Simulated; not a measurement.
# B3F2: a trial structure relaxed, part 2 of 3

The task: take a trial cell of B3F2 to zero force and stress.

DFT PBE, scalar-relativistic, plane waves, PAW. Earlier steps stand in the parts before.

### Step 4. Rough relaxation on the coarse mesh

The input, input.yaml:

```yaml
crystal:
  lattice:
    - [3.44876696, 0.0, 0.0]
    - [-1.72438348, 2.9867198, 0.0]
    - [0.0, 0.0, 4.23496086]
  atoms:
    - { symbol: B, position: [0.0, 0.0, 0.74540001] }
    - { symbol: B, position: [0.0, 0.0, 0.25459999] }
    - { symbol: B, position: [0.66666667, 0.33333333, 0.0] }
    - { symbol: F, position: [0.66666667, 0.33333333, 0.5] }
    - { symbol: F, position: [0.33333333, 0.66666667, 0.0] }
basis:
  ecutwfc: 420
kpoints:
  mp_grid: { grid: [6, 6, 4] }
hamiltonian:
  xc: pbe
scf:
  occupations: { method: gaussian, width: 0.1 }
  lower_state_search: "off"
output:
  forces: true
  stress: true
  eigenvalues: true
relax:
  adjacent_minimum: "off"
  f_tol: 0.04
  max_steps: 70
  cell: { stress_tol: 0.4 }
```

On the command line:

```sh
> dft run input.yaml --threads 1 --pin off --max-ram 2560MiB --backend cpu --events-out ev --progress --plain --runs-dir out
```

What it wrote:

```text
Warning: RAYON_NUM_THREADS=1 ignored (pool sized by the plan → 1); use --threads N
Engine: dft, x86_64-unknown-linux-gnu
Pseudopotentials: kind: paw
Pseudopotential: B, paw, valence charge 3, recommended cutoff 420 eV (normal), B.paw
Pseudopotential: F, paw, valence charge 7, recommended cutoff 420 eV (normal), F.paw
Functional definition: PBE
  parameter kappa = 0.804
  parameter beta = 0.06672455060314922
  exchange = pbe_x(kappa = kappa, mu = beta*pi^2/3)
  correlation = pbe_c(beta = beta)
Crystal: 5 atoms, lattice volume = 43.622 Å³
Basis set: ecut = 420 eV, 843 PW (Γ), exchange–correlation on 48×48×60 points (8 copies of the dense FFT grid, shifted against one another)
Bands: 17, of which v1, the nominal top of the filled ones, is band 12 counted from 1 (11 counted from 0)
Symmetry: 12 space group operations
Space group: P-6m2 (ITA 187), of the structure as read, at distance tolerance 3.5e-5 Å
k-points: 21 of 144 (time reversal used)
Non-local potential: B, projectors of the file, l = 0: 2, l = 1: 2, l = 2: 1
Non-local potential: F, projectors of the file, l = 0: 2, l = 1: 2, l = 2: 1
PAW form: soft (Blöchl's): semilocal exchange-correlation on the pseudo side does not see the compensation charge
PAW one-centre angular grid: B, 110 points (default); XC on 64 Gauss nodes
PAW one-centre angular grid: F, 110 points (default); XC on 64 Gauss nodes
Initial density: superposition of atomic densities (neutral atoms: chi_scale 0, normalization atom), corrected by the library's trained network
Initial wavefunctions: pseudopotential atomic-orbital guess
Functional: x = pbe(κ = 0.804, μ = 0.2195149727645171), c = pbe(β = 0.06672455060314922)
SCF iter   1: F=—  HF=-2072.330590 eV  |F-HF|=—  |Δ(HF+E_count)|=         —  Δρ=1.14e-2  dr2=4.84e-2  ethr=1.77e-3  ⟨swp⟩=5.1  Hψ=1696  notcnv=0
preconditioner: auto → LDOS  [metal: Δε(μ)=0.055 eV  Ē_g=12.325 eV  σ=0.100 eV  W_gap=0.29  n_scr=8 (ndim 8)  ℏωp=27.0 eV  f_vac=0.012  D(μ)=1.45/eV (n_scr^D=8)  β→1.0]
SCF iter   2: F=—  HF=-2072.322420 eV  |F-HF|=—  |Δ(HF+E_count)|=   8.17e-3  Δρ=4.80e-3  dr2=4.56e-3  ethr=2.11e-4  ⟨swp⟩=2.2  Hψ=796  notcnv=0  defer=11
SCF iter   3: F=—  HF=-2072.321466 eV  |F-HF|=—  |Δ(HF+E_count)|=   9.54e-4  Δρ=1.22e-3  dr2=4.06e-4  ethr=1.98e-5  ⟨swp⟩=2.0  Hψ=569  notcnv=0  defer=11
SCF iter   4: F=—  HF=-2072.321399 eV  |F-HF|=—  |Δ(HF+E_count)|=   6.67e-5  Δρ=1.96e-4  dr2=1.34e-5  ethr=1.76e-6  ⟨swp⟩=2.7  Hψ=575  notcnv=0  defer=11
SCF iter   5: F=—  HF=-2072.321404 eV  |F-HF|=—  |Δ(HF+E_count)|=   5.05e-6  Δρ=3.39e-5  dr2=3.64e-7  ethr=5.84e-8  ⟨swp⟩=2.3  Hψ=530  notcnv=0  defer=11
SCF iter   6: F=-2072.321404 eV  HF=-2072.321404 eV  |F-HF|=1.26e-8  |Δ(HF+E_count)|=   5.77e-8  Δρ=6.54e-6  dr2=1.77e-8  ethr=4.35e-10  ⟨swp⟩=7.0  Hψ=1586  notcnv=0
SCF 1 converged in 6 iterations: F = -2072.321404 eV  dr2 = 1.77e-8
relax step   1: F+E_penalty+E_count = -2072.32140379 eV  Δ(F+E_penalty+E_count) = +0.000e0 eV  max|allowed force component| = 6.298e-1 eV/Å  Δτ_max = 0.0000 Å  P = +12.545 GPa  Ω = 43.622 Å³  (6 SCF iters, dr2 threshold 1.00e-7 eV, accepted)
Crystal: 5 atoms, lattice volume = 45.449 Å³
Basis set: ecut = 420 eV, 865 PW (Γ), exchange–correlation on 48×48×60 points (8 copies of the dense FFT grid, shifted against one another)
Initial density: handed on by an earlier stage of this run
Initial wavefunctions: those handed on with the density
iter 1 solved again at ethr=6.89e-4 eV; its pass at ethr=3.10e-3 eV (dr2=1.58e-1 eV) is discarded
SCF iter   1: F=—  HF=-2073.564768 eV  |F-HF|=—  |Δ(HF+E_count)|=         —  Δρ=1.88e-2  dr2=1.60e-1  ethr=6.89e-4  ⟨swp⟩=1.0  Hψ=2508  notcnv=0
preconditioner: auto → LDOS  [metal: Δε(μ)=0.055 eV  Ē_g=12.284 eV  σ=0.100 eV  W_gap=0.28  n_scr=8 (ndim 8)  ℏωp=26.4 eV  f_vac=0.019  D(μ)=4.54/eV (n_scr^D=58)  β→1.0]
SCF iter   2: F=—  HF=-2073.537554 eV  |F-HF|=—  |Δ(HF+E_count)|=   2.72e-2  Δρ=1.27e-2  dr2=6.50e-2  ethr=6.89e-4  ⟨swp⟩=2.0  Hψ=456  notcnv=0
SCF iter   3: F=—  HF=-2073.533670 eV  |F-HF|=—  |Δ(HF+E_count)|=   3.88e-3  Δρ=7.05e-3  dr2=2.32e-2  ethr=2.83e-4  ⟨swp⟩=1.0  Hψ=358  notcnv=0
SCF iter   4: F=—  HF=-2073.531336 eV  |F-HF|=—  |Δ(HF+E_count)|=   2.33e-3  Δρ=1.92e-3  dr2=1.46e-3  ethr=1.01e-4  ⟨swp⟩=1.6  Hψ=427  notcnv=0
SCF iter   5: F=—  HF=-2073.531122 eV  |F-HF|=—  |Δ(HF+E_count)|=   2.14e-4  Δρ=9.22e-4  dr2=3.14e-4  ethr=6.34e-6  ⟨swp⟩=2.4  Hψ=627  notcnv=0
SCF iter   6: F=—  HF=-2073.531099 eV  |F-HF|=—  |Δ(HF+E_count)|=   2.36e-5  Δρ=3.02e-4  dr2=6.61e-5  ethr=1.37e-6  ⟨swp⟩=1.8  Hψ=457  notcnv=0
SCF iter   7: F=—  HF=-2073.531087 eV  |F-HF|=—  |Δ(HF+E_count)|=   1.13e-5  Δρ=1.29e-4  dr2=8.95e-6  ethr=2.87e-7  ⟨swp⟩=1.6  Hψ=365  notcnv=0
SCF iter   8: F=-2073.531086 eV  HF=-2073.531086 eV  |F-HF|=1.55e-7  |Δ(HF+E_count)|=   1.38e-6  Δρ=3.17e-5  dr2=2.90e-7  ethr=2.17e-9  ⟨swp⟩=4.8  Hψ=1644  notcnv=0
SCF 2 converged in 8 iterations: F = -2073.531086 eV  dr2 = 2.90e-7
relax step   2: F+E_penalty+E_count = -2073.53108563 eV  Δ(F+E_penalty+E_count) = -1.210e0 eV  max|allowed force component| = 1.489e0 eV/Å  Δτ_max = 0.0266 Å  P = -1.887 GPa  Ω = 45.449 Å³  energy of the carried Pulay correction = -6.927e-3 eV  (8 SCF iters, dr2 threshold 5.00e-7 eV, accepted)
Crystal: 5 atoms, lattice volume = 45.303 Å³
Basis set: ecut = 420 eV, 877 PW (Γ), exchange–correlation on 48×48×60 points (8 copies of the dense FFT grid, shifted against one another)
iter 1 solved again at ethr=5.60e-4 eV; its pass at ethr=3.10e-3 eV (dr2=1.29e-1 eV) is discarded
SCF iter   1: F=—  HF=-2074.765479 eV  |F-HF|=—  |Δ(HF+E_count)|=         —  Δρ=1.51e-2  dr2=1.29e-1  ethr=5.60e-4  ⟨swp⟩=1.0  Hψ=2490  notcnv=0
preconditioner: auto → LDOS  [metal: Δε(μ)=0.008 eV  Ē_g=12.371 eV  σ=0.100 eV  W_gap=0.05  n_scr=8 (ndim 8)  ℏωp=26.5 eV  f_vac=0.016  D(μ)=3.12/eV (n_scr^D=28)  β→1.0]
SCF iter   2: F=—  HF=-2074.721548 eV  |F-HF|=—  |Δ(HF+E_count)|=   4.39e-2  Δρ=7.38e-3  dr2=1.44e-2  ethr=5.60e-4  ⟨swp⟩=2.5  Hψ=599  notcnv=0
SCF iter   3: F=—  HF=-2074.724083 eV  |F-HF|=—  |Δ(HF+E_count)|=   2.54e-3  Δρ=3.17e-3  dr2=4.90e-3  ethr=6.28e-5  ⟨swp⟩=1.6  Hψ=506  notcnv=0
SCF iter   4: F=—  HF=-2074.723373 eV  |F-HF|=—  |Δ(HF+E_count)|=   7.10e-4  Δρ=1.52e-3  dr2=8.65e-4  ethr=2.13e-5  ⟨swp⟩=2.6  Hψ=534  notcnv=0
SCF iter   5: F=—  HF=-2074.723253 eV  |F-HF|=—  |Δ(HF+E_count)|=   1.20e-4  Δρ=7.00e-4  dr2=1.70e-4  ethr=3.76e-6  ⟨swp⟩=2.3  Hψ=543  notcnv=0
SCF iter   6: F=—  HF=-2074.723176 eV  |F-HF|=—  |Δ(HF+E_count)|=   7.64e-5  Δρ=2.49e-4  dr2=2.57e-5  ethr=7.41e-7  ⟨swp⟩=1.5  Hψ=424  notcnv=0
SCF iter   7: F=—  HF=-2074.723172 eV  |F-HF|=—  |Δ(HF+E_count)|=   4.14e-6  Δρ=7.27e-5  dr2=2.14e-6  ethr=1.12e-7  ⟨swp⟩=2.2  Hψ=473  notcnv=0
SCF iter   8: F=-2074.723172 eV  HF=-2074.723172 eV  |F-HF|=5.93e-9  |Δ(HF+E_count)|=   2.77e-7  Δρ=1.12e-5  dr2=3.96e-8  ethr=2.17e-9  ⟨swp⟩=6.0  Hψ=1624  notcnv=0
SCF 3 converged in 8 iterations: F = -2074.723172 eV  dr2 = 3.96e-8
relax step   3: F+E_penalty+E_count = -2074.72317208 eV  Δ(F+E_penalty+E_count) = -1.192e0 eV  max|allowed force component| = 1.733e0 eV/Å  Δτ_max = 0.0316 Å  P = -6.539 GPa  Ω = 45.303 Å³  energy of the carried Pulay correction = -6.383e-3 eV  (8 SCF iters, dr2 threshold 5.00e-7 eV, accepted)
[... from here on, the SCF cycles and remarks between the steps are left out ...]
relax step   4: F+E_penalty+E_count = -2075.70698110 eV  Δ(F+E_penalty+E_count) = -9.838e-1 eV  max|allowed force component| = 8.657e-1 eV/Å  Δτ_max = 0.0214 Å  P = -6.283 GPa  Ω = 44.798 Å³  energy of the carried Pulay correction = -4.493e-3 eV  (8 SCF iters, dr2 threshold 5.00e-7 eV, accepted)
relax step   5: F+E_penalty+E_count = -2076.28471123 eV  Δ(F+E_penalty+E_count) = -5.777e-1 eV  max|allowed force component| = 3.759e-1 eV/Å  Δτ_max = 0.0103 Å  P = +0.557 GPa  Ω = 43.031 Å³  energy of the carried Pulay correction = +2.303e-3 eV  (6 SCF iters, dr2 threshold 5.00e-7 eV, accepted)
relax step   6: F+E_penalty+E_count = -2076.51502102 eV  Δ(F+E_penalty+E_count) = -2.303e-1 eV  max|allowed force component| = 8.848e-1 eV/Å  Δτ_max = 0.0381 Å  P = -2.985 GPa  Ω = 44.469 Å³  energy of the carried Pulay correction = -3.245e-3 eV  (6 SCF iters, dr2 threshold 5.00e-7 eV, accepted)
relax step   7: F+E_penalty+E_count = -2076.53783921 eV  Δ(F+E_penalty+E_count) = -2.282e-2 eV  max|allowed force component| = 2.283e-1 eV/Å  Δτ_max = 0.0169 Å  P = +0.657 GPa  Ω = 43.525 Å³  energy of the carried Pulay correction = +3.767e-4 eV  (6 SCF iters, dr2 threshold 5.00e-7 eV, accepted)
relax step   8: F+E_penalty+E_count = -2076.53819861 eV  Δ(F+E_penalty+E_count) = -3.594e-4 eV  max|allowed force component| = 3.973e-3 eV/Å  Δτ_max = 0.0028 Å  P = +0.019 GPa  Ω = 43.659 Å³  energy of the carried Pulay correction = -1.412e-4 eV  (6 SCF iters, dr2 threshold 5.00e-7 eV, accepted)
relax step   9: F+E_penalty+E_count = -2076.75592149 eV  Δ(F+E_penalty+E_count) = -2.177e-1 eV  max|allowed force component| = 2.055e-3 eV/Å  Δτ_max = 0.0000 Å  P = +5.796 GPa  Ω = 43.659 Å³  stress off target by 8.70e0 GPa  SCF on the basis re-selected at this cell (its energy is not comparable with the rows above)  (6 SCF iters)
relax step  10: F+E_penalty+E_count = -2076.81637027 eV  Δ(F+E_penalty+E_count) = -6.045e-2 eV  max|allowed force component| = 3.563e-2 eV/Å  Δτ_max = 0.0037 Å  P = +2.533 GPa  Ω = 45.265 Å³  energy of the carried Pulay correction = -8.336e-3 eV  (6 SCF iters, dr2 threshold 5.00e-7 eV, accepted)
relax step  11: F+E_penalty+E_count = -2076.82023764 eV  Δ(F+E_penalty+E_count) = -3.867e-3 eV  max|allowed force component| = 1.317e-3 eV/Å  Δτ_max = 0.0015 Å  P = -0.438 GPa  Ω = 46.836 Å³  energy of the carried Pulay correction = -1.909e-2 eV  (6 SCF iters, dr2 threshold 5.00e-7 eV, accepted)
relax step  12: F+E_penalty+E_count = -2076.82252236 eV  Δ(F+E_penalty+E_count) = -2.285e-3 eV  max|allowed force component| = 3.427e-3 eV/Å  Δτ_max = 0.0002 Å  P = +0.036 GPa  Ω = 46.586 Å³  energy of the carried Pulay correction = -1.718e-2 eV  (6 SCF iters, dr2 threshold 5.00e-7 eV, accepted)
relax step  13: F+E_penalty+E_count = -2076.84454717 eV  Δ(F+E_penalty+E_count) = -2.202e-2 eV  max|allowed force component| = 2.203e-3 eV/Å  Δτ_max = 0.0000 Å  P = +0.286 GPa  Ω = 46.586 Å³  stress off target by 5.40e-1 GPa  SCF on the basis re-selected at this cell (its energy is not comparable with the rows above)  (6 SCF iters)
relax step  14: F+E_penalty+E_count = -2076.84416858 eV  Δ(F+E_penalty+E_count) = +3.786e-4 eV  max|allowed force component| = 2.458e-3 eV/Å  Δτ_max = 0.0005 Å  P = +0.027 GPa  Ω = 46.789 Å³  energy of the carried Pulay correction = -8.455e-4 eV  (6 SCF iters, dr2 threshold 5.00e-7 eV, accepted)
iter 1 solved again at ethr=5.60e-8 eV; its pass at ethr=3.10e-3 eV (dr2=1.29e-5 eV) is discarded
SCF iter   1: F=—  HF=-2076.844967 eV  |F-HF|=—  |Δ(HF+E_count)|=         —  Δρ=4.99e-5  dr2=1.46e-7  ethr=5.60e-8  ⟨swp⟩=3.5  Hψ=2653  notcnv=0
preconditioner: auto → none  [metal: Δε(μ)=0.026 eV  Ē_g=11.505 eV  σ=0.100 eV  W_gap=0.15  n_scr=8 (ndim 8)  ℏωp=24.9 eV  f_vac=0.000  D(μ)=3.00/eV (n_scr^D=26)]
SCF iter   2: F=—  HF=-2076.844959 eV  |F-HF|=—  |Δ(HF+E_count)|=   8.18e-6  Δρ=2.16e-5  dr2=2.37e-8  ethr=6.34e-10  ⟨swp⟩=2.0  Hψ=593  notcnv=0
iter 3 did not close the SCF: its close was put off for the readings that it lacked (scf_convergence_deferred on its scf_iter line)
SCF iter   3: F=-2076.844959 eV  HF=-2076.844959 eV  |F-HF|=1.97e-8  |Δ(HF+E_count)|=   4.86e-7  Δρ=4.32e-6  dr2=8.99e-10  ethr=1.03e-10  ⟨swp⟩=2.7  Hψ=630  notcnv=0
iter 4 did not close the SCF: its close was put off for the readings that it lacked (scf_convergence_deferred on its scf_iter line)
SCF iter   4: F=-2076.844959 eV  HF=-2076.844959 eV  |F-HF|=4.23e-11  |Δ(HF+E_count)|=   1.99e-8  Δρ=3.37e-7  dr2=2.71e-11  ethr=3.91e-12  ⟨swp⟩=2.0  Hψ=598  notcnv=0
iter 5 did not close the SCF: its close was put off for the readings that it lacked (scf_convergence_deferred on its scf_iter line)
SCF iter   5: F=-2076.844959 eV  HF=-2076.844959 eV  |F-HF|=4.55e-13  |Δ(HF+E_count)|=  5.46e-11  Δρ=6.32e-8  dr2=9.41e-13  ethr=1.00e-12  ⟨swp⟩=1.0  Hψ=357  notcnv=0
iter 6 did not close the SCF: its close was put off for the readings that it lacked (scf_convergence_deferred on its scf_iter line)
SCF iter   6: F=-2076.844959 eV  HF=-2076.844959 eV  |F-HF|=4.55e-13  |Δ(HF+E_count)|=  4.55e-13  Δρ=9.95e-9  dr2=3.00e-14  ethr=1.00e-12  ⟨swp⟩=1.0  Hψ=357  notcnv=0
SCF iter   7: F=-2076.844959 eV  HF=-2076.844959 eV  |F-HF|=4.55e-13  |Δ(HF+E_count)|=  4.55e-13  Δρ=2.02e-9  dr2=1.06e-15  ethr=1.00e-12  ⟨swp⟩=1.3  Hψ=910  notcnv=0
SCF 15 converged in 7 iterations: F = -2076.844959 eV  dr2 = 1.06e-15
relax step  15: F+E_penalty+E_count = -2076.84495926 eV  Δ(F+E_penalty+E_count) = -7.907e-4 eV  max|allowed force component| = 2.452e-3 eV/Å  Δτ_max = 0.0000 Å  P = +0.037 GPa  Ω = 46.789 Å³  stress off target by 6.33e-2 GPa  SCF on the basis re-selected at this cell (its energy is not comparable with the rows above)  (7 SCF iters)
basis re-selected at this cell: Δ(F+E_penalty+E_count) = -7.907e-4 eV, ΔP = +0.010 GPa vs the last step (what re-selecting the basis moved, of the pressure what is left beyond the Pulay correction that the steps carried, after the strain that the cell walked since its last selection, with what the two solves' SCF thresholds leave and, on support functions, any second-order correction that the steps lacked; it is no measure of the basis error at this ecutwfc). This SCF's stress stands 6.33e-2 GPa from its target on what of the cell is left free (relax.cell.stress_tol is 4.00e-1 GPa) and its largest allowed force component is 2.45e-3 eV/Å (relax.f_tol is 4.00e-2 eV/Å): within both
SCF converged after 7 iterations
Free energy (F): -2076.844959 eV
Harris-Foulkes:  -2076.844959 eV  (|F-HF|=4.55e-13)
Internal energy: -2076.829943 eV  (E = F + TS)
E sigma→0 (E₀):  -2076.837451 eV
Entropy (-TS):   -0.015016 eV (-3.003 meV/atom)
Fermi energy:    5.682666 eV
--- Per-component energies (eV) ---
  E_band       = -73.519982
  E_kinetic    = 538.766127
  E_local      = -1271.288380  (includes V_loc(G=0)·N_el)
  E_nonlocal   = 185.405795
  E_hartree    = 460.808107
  E_xc         = -248.582022
  E_vxc        = -309.317794  (∫ρ·V_xc dr)
  E_paw        = -635.474098  (= ΣΔE_a)
  E_vpaw       = -138.706027  (= ΣTr[D̂ρ^β])
  E_aug_tail   = 0.004081  (compensation charges beyond the density's cutoff)
  E_ewald      = -1106.469554
  E_smearing   = -0.015016  (= −TS)
  E_closure    = 0.000000  (closes the sum)
  Σ components = -2076.844959   (vs F -2076.844959, Δ=0.00e0)
--- Forces (eV/Å), atoms counted from 1 ---
  atom   1  B     -0.00000000    -0.00000000     0.00245152
  atom   2  B      0.00000000     0.00000000    -0.00245152
  atom   3  B      0.00000000     0.00000000    -0.00000000
  atom   4  F      0.00000000    -0.00000000    -0.00000000
  atom   5  F     -0.00000000     0.00000000     0.00000000
  max |Σ_I F_I| component: 1.87e-16 eV/Å
--- Stress (GPa, compression-positive) ---
        0.063297      -0.000000      -0.000000
       -0.000000       0.063297      -0.000000
       -0.000000      -0.000000      -0.014460
  P = ⅓ Tr σ = 0.0374 GPa (0.374 kbar)
--- Band table (eV; the first three rows and the last of 21) ---
  k-point 0: bands = ["-20.8994", "-16.6122", "-5.2305", "-3.5237", "-2.1127", "-2.1127", "1.1290", "1.1290", "2.0064", "2.5443", "4.9260", "4.9260", "5.2768", "10.3568", "10.3568", "12.4155", "14.7391"]
  k-point 1: bands = ["-20.8727", "-16.6018", "-5.9321", "-2.6050", "-1.7632", "-1.7632", "0.7637", "1.2745", "1.2745", "2.6329", "4.9125", "4.9125", "6.5244", "9.3969", "9.3969", "12.8919", "12.8919"]
  k-point 2: bands = ["-20.8457", "-16.5916", "-6.3904", "-1.3357", "-1.3357", "-1.2006", "-0.9069", "1.3601", "1.3601", "2.4476", "4.8980", "4.8980", "8.6215", "8.6215", "8.8747", "11.4245", "11.4245"]
  k-point 20: bands = ["-20.8273", "-16.5302", "-6.3418", "-2.6428", "-2.6156", "-1.7476", "0.9892", "1.1874", "1.9460", "2.7493", "4.2104", "7.0218", "7.6049", "9.0409", "9.2867", "11.5254", "12.7447"]
--- Relaxed structure (12 steps of the walk, 12 accepted, 3 SCFs on fresh bases) ---
  F+E_penalty+E_count = -2076.84495926 eV   max|allowed force component| = 2.452e-3 eV/Å   (the final SCF, on the basis selected at the relaxed cell)
  cell:  # Å, volume = 46.7887 Å³
    - [4.105203404028794, 3.6439542689104426e-17, 3.3610126028992647e-18]
    - [-2.052601702014397, 3.5552104355912877, -1.6805063014496298e-18]
    - [4.127201688652956e-18, 3.504418998631009e-33, 3.2058335257819173]
  atoms:
    - { symbol: B, position: [1.7439530157029963e-17, -3.7007434119706026e-17, 0.7596610636325887] }
    - { symbol: B, position: [1.8087606457267106e-17, -3.7007434119706026e-17, 0.24033893636741105] }
    - { symbol: B, position: [0.6666666666666667, 0.33333333333333337, -1.6384788746092984e-19] }
    - { symbol: F, position: [0.6666666666666667, 0.33333333333333337, 0.49999999999999994] }
    - { symbol: F, position: [0.33333333333333337, 0.6666666666666667, -1.638478874609299e-19] }
```

It took 17 s on 1 thread of Intel Xeon Platinum 8488C (Sapphire Rapids), shared host; peak memory 0.37 GiB.

The steps of the relaxation:

| step | energy from step 1 (eV/cell) | largest force component (eV/Å) | pressure (GPa) | volume (Å³) |
| --- | --- | --- | --- | --- |
| 1 | 0.0000 | 0.6298 | 12.54 | 43.62 |
| 2 | -1.2097 | 1.4885 | -1.89 | 45.45 |
| 3 | -2.4018 | 1.7331 | -6.54 | 45.30 |
| 4 | -3.3856 | 0.8657 | -6.28 | 44.80 |
| 5 | -3.9633 | 0.3759 | 0.56 | 43.03 |
| 6 | -4.1936 | 0.8848 | -2.98 | 44.47 |
| 7 | -4.2164 | 0.2283 | 0.66 | 43.53 |
| 8 | -4.2168 | 0.0040 | 0.02 | 43.66 |
| 9 | -4.4345 | 0.0021 | 5.80 | 43.66 |
| 10 | -4.4950 | 0.0356 | 2.53 | 45.27 |
| 11 | -4.4988 | 0.0013 | -0.44 | 46.84 |
| 12 | -4.5011 | 0.0034 | 0.04 | 46.59 |
| 13 | -4.5231 | 0.0022 | 0.29 | 46.59 |
| 14 | -4.5228 | 0.0025 | 0.03 | 46.79 |
| 15 | -4.5236 | 0.0025 | 0.04 | 46.79 |

Step 1 is the start. Steps 9, 13, 15 each repeat the geometry before them on a plane-wave basis chosen anew, so the energy can jump there without any move.

|  | before | after | change |
| --- | --- | --- | --- |
| a (Å) | 3.449 | 4.105 | +19.0 % |
| b (Å) | 3.449 | 4.105 | +19.0 % |
| c (Å) | 4.235 | 3.206 | -24.3 % |
| volume (Å³/atom) | 8.72 | 9.36 | +7.3 % |
| shortest distance (Å) | 1.991 | 1.541 | -22.6 % |
| space group (0.01 Å) | P-6m2 | P-6m2 | same |

Forces and stress were held to the start's 12 operations: a distortion of lower symmetry was not tested.

### Step 5. Another rough relaxation

The end of the coarse run is made exact in the group found at a tolerance of 0.06 Å and reduced to its primitive cell.

The input, input.yaml:

```yaml
crystal:
  lattice:
    - [4.105203404, 0.0, 0.0]
    - [-2.052601702, 3.5552104356, 0.0]
    - [0.0, 0.0, 3.2058335258]
  atoms:
    - { symbol: B, position: [0.0, 0.0, 0.7596610636] }
    - { symbol: B, position: [0.0, 0.0, 0.2403389364] }
    - { symbol: B, position: [0.6666666667, 0.3333333333, 0.0] }
    - { symbol: F, position: [0.6666666667, 0.3333333333, 0.5] }
    - { symbol: F, position: [0.3333333333, 0.6666666667, 0.0] }
basis:
  ecutwfc: 420
kpoints:
  mp_grid: { grid: [6, 6, 6] }
hamiltonian:
  xc: pbe
scf:
  occupations: { method: gaussian, width: 0.1 }
  lower_state_search: "off"
output:
  forces: true
  stress: true
  eigenvalues: true
relax:
  adjacent_minimum: "off"
  f_tol: 0.04
  max_steps: 70
  cell: { stress_tol: 0.4 }
```

On the command line:

```sh
> dft run input.yaml --threads 1 --pin off --max-ram 2560MiB --backend cpu --events-out ev --progress --plain --runs-dir out
```

What it wrote (excerpt; [...] marks lines left out):

```text
[...]
relax step   2: F+E_penalty+E_count = -2076.82554432 eV  Δ(F+E_penalty+E_count) = -2.484e-9 eV  max|allowed force component| = 3.841e-2 eV/Å  Δτ_max = 0.0000 Å  P = -0.039 GPa  Ω = 46.789 Å³  stress off target by 5.03e-2 GPa  SCF on the basis re-selected at this cell (its energy is not [...]
SCF converged after 7 iterations
Free energy (F): -2076.825544 eV
[...]
E sigma→0 (E₀):  -2076.820238 eV
[...]
    - [-2.052601702009713, 3.555210435583176, 0.0]
    - [0.0, 0.0, 3.2058335258]
  atoms:
    - { symbol: B, position: [1.5543122343879775e-17, -8.881784196952785e-17, 0.7596610636000001] }
    - { symbol: B, position: [1.5543122343879775e-17, -8.881784196952785e-17, 0.24033893640000004] }
    - { symbol: B, position: [0.6666666666666666, 0.33333333333333326, 0.0] }
    - { symbol: F, position: [0.6666666666666666, 0.33333333333333326, 0.5] }
    - { symbol: F, position: [0.33333333333333337, 0.6666666666666666, 0.0] }
```

Wall time 3 s (1 thread of Intel Xeon Platinum 8488C (Sapphire Rapids), shared host); peak memory 0.38 GiB.

[end of part 2 of 3]
